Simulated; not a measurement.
# AlGaH (doublet): geometry optimisation

Where does this start of AlGaH (doublet) end when it is relaxed?

Program: an electronic-structure code, Gaussian basis. Level of theory: UKS PBE0/def2-TZVP. These are calculated values, not measurements.

## 1. Starting geometry

3 atoms, charge 0, spin multiplicity 2.

Atoms are counted from 1 here; the program's logs count them from 0.

Bond lengths: Al1–Ga2 2.564 Å, Al1–H3 1.639 Å. Angles: Ga2–Al1–H3 180.0°.

The start was built by rule and, where that kept it together, relaxed with GFN2-xTB. Sticks and bond lists go by distance. No spin-orbit coupling is included. 

## 2. Relaxation

in.yaml

```yaml
crystal:
  periodic: [false, false, false]
  atoms:
    - {symbol: Al, position_ang: [0.000000, 0.000000, -0.308391]}
    - {symbol: Ga, position_ang: [0.000000, 0.000000, 2.255412]}
    - {symbol: H, position_ang: [0.000000, 0.000000, -1.947021]}
basis:
  gaussian: {orbitals: def2-TZVP}
magnetization: {spin_polarized: true, initial_magnetization: 1}
hamiltonian: {xc: pbe0}
relax: {f_tol: 0.004, max_steps: 80}
```

Launch:

```bash
dft run in.yaml --threads 1 --pin off --events-out ev --progress --plain --max-ram 2176MiB
```

The program printed:

```text
Functional definition: PBE0
  name "PBE0"
  cite "Adamo & Barone, J. Chem. Phys. 110, 6158 (1999) doi:10.1063/1.478522"
  cite "Perdew, Burke & Ernzerhof, Phys. Rev. Lett. 77, 3865 (1996) doi:10.1103/PhysRevLett.77.3865"
  parent pbe
  parameter a = 0.25
  parameter kappa = 0.804
  parameter beta = 0.06672455060314922
  exchange = (1 - a)*pbe_x(kappa = kappa, mu = beta*pi^2/3) + a*exact_x
  correlation = pbe_c(beta = beta)
736 factors; their error is unknown
mean field evaluation 1: about -58978.6167 eV, gradient 1.1e1 eV
mean field evaluation 2: about -58978.6059 eV, gradient 1.4e1 eV
mean field evaluation 4: about -58979.2043 eV, gradient 3.5e-1 eV
mean field evaluation 8: about -58979.4093 eV, gradient 2.3e-2 eV
mean field evaluation 16: about -58979.4094 eV, gradient 2.0e-5 eV
mean field evaluation 32: about -58979.3895 eV, gradient 3.0e-1 eV
mean field -58979.40936155 eV, -2167.4533163574 hartree, gradient 4.7e-6 eV, S^2 0.757127; 2 other end points of the search recorded, 0 dependent functions left out
the calculation of the forces begins
reference -58979.40938824 eV, -2167.4533173382 hartree; 23, 22 occupied and 68, 69 virtual orbitals, 736 factors
relax step   1: F+E_penalty+E_count = -58979.40936155 eV  Δ(F+E_penalty+E_count) = +0.000e0 eV  max|allowed force component| = 7.568e-1 eV/Å  Δτ_max = 0.0000 Å  (81 SCF iters, accepted)
these checks for a lower state are left out or cut short: starts, cluster_reference, orbital_swaps, neighbouring_geometries, increment
736 factors; their error is unknown
mean field -58979.43811887 eV, -2167.4543731696 hartree, gradient 1.0e-5 eV, S^2 0.756967; 0 other end points of the search recorded, 0 dependent functions left out
the calculation of the forces begins
reference -58979.43814572 eV, -2167.4543741561 hartree; 23, 22 occupied and 68, 69 virtual orbitals, 736 factors
relax step   2: F+E_penalty+E_count = -58979.43811887 eV  Δ(F+E_penalty+E_count) = -2.876e-2 eV  max|allowed force component| = 1.303e-1 eV/Å  Δτ_max = 0.0498 Å  (57 SCF iters, accepted)
these checks for a lower state are left out or cut short: starts, cluster_reference, orbital_swaps, neighbouring_geometries, increment
736 factors; their error is unknown
mean field -58979.43942659 eV, -2167.4544212272 hartree, gradient 2.3e-5 eV, S^2 0.756914; 0 other end points of the search recorded, 0 dependent functions left out
the calculation of the forces begins
reference -58979.43945347 eV, -2167.4544222152 hartree; 23, 22 occupied and 68, 69 virtual orbitals, 736 factors
relax step   3: F+E_penalty+E_count = -58979.43942659 eV  Δ(F+E_penalty+E_count) = -1.308e-3 eV  max|allowed force component| = 1.733e-2 eV/Å  Δτ_max = 0.0129 Å  (57 SCF iters, accepted)
these checks for a lower state are left out or cut short: starts, cluster_reference, orbital_swaps, neighbouring_geometries, increment
736 factors; their error is unknown
mean field -58979.43946000 eV, -2167.4544224552 hartree, gradient 1.4e-5 eV, S^2 0.756900; 0 other end points of the search recorded, 0 dependent functions left out
the calculation of the forces begins
reference -58979.43948689 eV, -2167.4544234434 hartree; 23, 22 occupied and 68, 69 virtual orbitals, 736 factors
relax step   4: F+E_penalty+E_count = -58979.43946000 eV  Δ(F+E_penalty+E_count) = -3.341e-5 eV  max|allowed force component| = 3.147e-3 eV/Å  Δτ_max = 0.0028 Å  (36 SCF iters, accepted)
736 factors; their error is unknown
mean field evaluation 64: about -58979.2375 eV, gradient 7.8e-2 eV
mean field evaluation 96: about -58979.4395 eV, gradient 1.4e-5 eV
mean field -58979.43946000 eV, -2167.4544224552 hartree, gradient 1.4e-5 eV, S^2 0.756900; 3 other end points of the search recorded, 0 dependent functions left out
the calculation of the forces begins
reference -58979.43948689 eV, -2167.4544234434 hartree; 23, 22 occupied and 68, 69 virtual orbitals, 736 factors
Total energy: -58979.43948689 eV, -2167.4544234434 hartree
Atom 0 at     0.000000     0.000000    -0.349578 Å, force    -0.000000     0.000000    -0.002779 eV/Å
Atom 1 at    -0.000000    -0.000000     2.320943 Å, force     0.000000    -0.000000    -0.000368 eV/Å
Atom 2 at    -0.000000    -0.000000    -1.971365 Å, force     0.000000    -0.000000     0.003147 eV/Å
Dipole moment:    -0.000000     0.000000     0.050913 e Å
```

Run time: 30 s. Hardware: 1 thread of Arm Neoverse V1, shared host; peak memory 0.29 GiB.

Step by step:

```csv
step,energy from step 1 (eV),largest force component (eV/Å)
1,0.0000,0.7568
2,-0.0288,0.1303
3,-0.0301,0.0173
4,-0.0301,0.0031
```

Distances of close pairs at the start and the end, largest changes first:

```csv
bond,before (Å),after (Å),change (Å)
Al1–Ga2,2.564,2.671,+0.107
Al1–H3,1.639,1.622,-0.017
```

Mulliken charges at the end point, from the report:

```csv
atom,value (e)
Al1,0.07
Ga2,0.03
H3,-0.10
```

At the end: Bond lengths: Al1–Ga2 2.671 Å, Al1–H3 1.622 Å. Angles: Ga2–Al1–H3 180.0°.

## 3. Outcome

| quantity | value |
| --- | --- |
| steps | 4 |
| energy gained | 0.030 eV |
| shift from the start (rms) | 0.047 Å |
| total energy | -58979.4395 eV |
| dipole moment | 0.24 D |
| ⟨S²⟩ | 0.757 |

**Reading.** The bonds of the start are those of the end. Al1–Ga2 went from 2.564 to 2.671 Å. No vibrations were run, so this is a stationary point, not a proven minimum, and this spin need not be the ground state's.
